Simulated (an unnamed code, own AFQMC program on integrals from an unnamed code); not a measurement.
# WN2+ (sextet): quantum Monte Carlo beside coupled cluster, def2-SVP, part 2 of 2

unnamed code, Gaussian basis, and an in-house AFQMC program on its integrals; all values are calculated; def2-SVP, frozen cores. The steps go on from the part before.

### 13 CCSD(T) on UHF

Contents of in.yaml:

```yaml
crystal:
  periodic: [false, false, false]
  atoms:
    - {symbol: W, position_ang: [0.000000, 0.139145, -0.057727]}
    - {symbol: N, position_ang: [0.000000, -1.180739, -1.064829]}
    - {symbol: N, position_ang: [0.000000, -0.645561, 1.822504]}
basis:
  gaussian: {orbitals: "def2-QZVPP.json"}
total_charge: 1
magnetization: {spin_polarized: true, initial_magnetization: 5}
correlation: {method: ccsd_t, electrons: outside_noble_gas}
```

The run is started by

```sh
$ dft run in.yaml --threads 1 --pin off --events-out ev --progress --plain --max-ram 16896MiB --backend cuda --devices 0, --max-vram 18GiB
```

Output, shortened:

```text
Functional definition: HF
  name "HF"
  cite "Fock, Z. Phys. 61, 126 (1930) doi:10.1007/BF01340294"
  parent pbe
[...]
1215 factors; integrals over basis functions are off by at most 8.0e-4 eV
[...]
mean field -4759.27863189 eV, -174.9002637670 hartree, gradient 9.6e-6 eV, S^2 9.506586; 29 other end points of the search recorded, 0 dependent functions left out
determinant -4759.27863189 eV, -174.9002637670 hartree, with singles and doubles -4772.46354644 eV, -175.3848004397 hartree
determinant -4758.25327306 eV, -174.8625825251 hartree, with singles and doubles -4771.95701815 eV, -175.3661858683 hartree
determinant -4757.98854226 eV, -174.8528538477 hartree, with singles and doubles -4771.55899894 eV, -175.3515589320 hartree
determinant -4757.97399276 eV, -174.8523191635 hartree, with singles and doubles -4771.42079205 eV, -175.3464799226 hartree
[...]
determinant -4756.51945989 eV, -174.7988660663 hartree, with singles and doubles -4768.41603059 eV, -175.2360569759 hartree
determinant -4756.30428032 eV, -174.7909583629 hartree, with singles and doubles -4768.38936092 eV, -175.2350768834 hartree
determinant -4759.27863189 eV, -174.9002637670 hartree, with singles and doubles -4772.42740520 eV, -175.3834722738 hartree
determinant -4758.25327306 eV, -174.8625825251 hartree, with singles and doubles -4772.04790465 eV, -175.3695258858 hartree
6 core orbitals not correlated: weight in the atoms' cores, before any rotation towards them, 0.976 or more for the frozen orbitals, at most 0.018 for the correlated occupied ones
reference -4759.27863189 eV, -174.9002637670 hartree; 10, 5 occupied and 179, 184 virtual orbitals, 1215 factors
second order -12.04723629 eV of doubles, -0.00000000 eV of singles
cycle   1  -13.14877404 eV  change   -7.2e-7 eV  update   5.4e-6
perturbative correction -0.84899125 eV, -0.0311998528 hartree
Total energy: -4773.27639717 eV, -175.4146721531 hartree
```

Wall time 69 s (1 × NVIDIA H100 80GB HBM3 with 1 thread of AMD EPYC 7R13 (Zen 3), shared host); peak host memory 1.7 GiB.

From the report: ⟨S²⟩ of the determinant 9.507 (pure sextet: 8.75); correlation -13.9978 eV; T1 0.095; largest double amplitude 0.06. The determinant is far from a pure spin state, so its energy mixes those of several spin states (harmless only where they are near-degenerate, as at dissociation).

### 14 Phaseless AFQMC, CISD trial on UHF


The run is started by

```sh
$ afqmc ham --method phaseless --trial cisd --walkers 4000 --populations 20 --least-time 60 --time-step 0.005 --steps-per-block 50 --equilibration-blocks 40 --max-blocks 4000 --target-error 0.00023 --factor-cut 1e-05 --start spin_pure --seed 5351 --release-times 0.24,0.51,0.99,1.5 --release-step 0.03 --release-every 4 --taylor-order 6
```

Output:

```text
orbitals 54  electrons 10 5  factors 455 of 597
reference energy -174.74367224 Eh
CCSD correlation -0.38400751 Eh in 23 cycles, weight of the determinant in the CISD state 0.6380
energy of the start -175.044129 Eh
 block  time / (1/Eh)  mean weight  energy / Eh
     1     0.250  1.0006  -175.085026
     2     0.500  1.0007  -175.109286
     3     0.750  1.0005  -175.121967
     4     1.000  0.9999  -175.132283
     5     1.250  0.9999  -175.137396
     6     1.500  1.0001  -175.139509
     7     1.750  0.9999  -175.141686
     8     2.000  0.9996  -175.142780
     9     2.250  0.9998  -175.145322
    10     2.500  0.9998  -175.146998
    13     3.250  1.0001  -175.150640
    16     4.000  1.0000  -175.149347
    19     4.750  1.0000  -175.147337
    22     5.500  1.0001  -175.153310
    25     6.250  1.0004  -175.149431
    28     7.000  0.9998  -175.150036
    31     7.750  0.9999  -175.152165
    34     8.500  1.0000  -175.151935
    37     9.250  1.0001  -175.152595
    40    10.000  1.0002  -175.150507
    43    10.750  0.9998  -175.147165
    46    11.500  0.9995  -175.149915
    49    12.250  1.0001  -175.149555
    52    13.000  1.0002  -175.152478
    55    13.750  1.0003  -175.150604
    58    14.500  0.9999  -175.150603
    61    15.250  0.9995  -175.149749
    64    16.000  0.9998  -175.150869
    67    16.750  1.0001  -175.146866
    70    17.500  1.0001  -175.147897
    73    18.250  0.9994  -175.155680
    76    19.000  0.9999  -175.149044
    79    19.750  1.0002  -175.152422
    82    20.500  0.9999  -175.146344
    85    21.250  0.9999  -175.153397
    88    22.000  1.0000  -175.151795
    91    22.750  0.9997  -175.147530
    94    23.500  1.0001  -175.153028
    97    24.250  0.9998  -175.156281
   100    25.000  1.0000  -175.151865
   103    25.750  0.9997  -175.152952
   106    26.500  1.0006  -175.155465
   109    27.250  0.9999  -175.154617
   112    28.000  1.0001  -175.152522
   115    28.750  1.0003  -175.151136
   118    29.500  0.9997  -175.146992
   121    30.250  0.9998  -175.155066
   124    31.000  0.9998  -175.150172
   127    31.750  0.9996  -175.155402
   130    32.500  0.9997  -175.148601
   133    33.250  0.9992  -175.150441
   136    34.000  1.0004  -175.152538
   139    34.750  1.0002  -175.150918
error from the spread of 20 populations
released: time / (1/Eh)  energy / Eh  error  mean overlap
  0.24  -175.152380  0.000595  1.0009
  0.51  -175.153548  0.000607  0.9984
  0.99  -175.155357  0.000583  0.9972
  1.50  -175.156971  0.001163  0.9940
energy -175.151201 +/- 0.000622 Eh
```

Hardware: 1 × NVIDIA H100 80GB HBM3 with 2 threads of AMD EPYC 7R13 (Zen 3), shared host.

Energy -4766.1070 ± 0.0169 eV. Caveats: constraint bias not in the error; error above the target.

### 15 AFQMC on the ladder

On the UHF determinant, counted from CCSDT(Q) (a yardstick, not exact):

| level | energy (eV) | from CCSDT(Q) (kcal/mol) | statistical error (kcal/mol) |
| --- | --- | --- | --- |
| HF | -4755.0176 | +257.95 |  |
| MP2 | -4764.0768 | +49.04 |  |
| CCSD | -4765.4669 | +16.99 |  |
| CCSD(T) | -4765.9734 | +5.31 |  |
| CCSDT(Q) | -4766.2035 | 0.00 |  |
| Phaseless AFQMC, CISD trial, step 0.005, 4000 walkers | -4766.1070 | +2.23 | 0.39 |

The functionals' totals stand on their own zeros and serve differences with other points: PBE -4785.344 eV; r2SCAN -4786.946 eV; PBE0 -4783.533 eV; B3LYP -4787.746 eV; wB97M-V -4783.609 eV; B2PLYP -4779.477 eV.

### 16 Results

What follows sums up all 2 parts.

| quantity | value |
| --- | --- |
| CCSD(T) on UHF from CCSDT(Q) | +5.31 kcal/mol |
| Phaseless AFQMC, CISD trial on UHF from CCSDT(Q) | +2.23 ± 0.39 kcal/mol |

On UHF the phaseless walk with the CISD trial lies +2.23 kcal/mol from CCSDT(Q), 6 times its error bar. Error bars are statistical and leave out the constraint, the time step and what remains of the start. W carries a core potential, and spin-orbit coupling is left out.
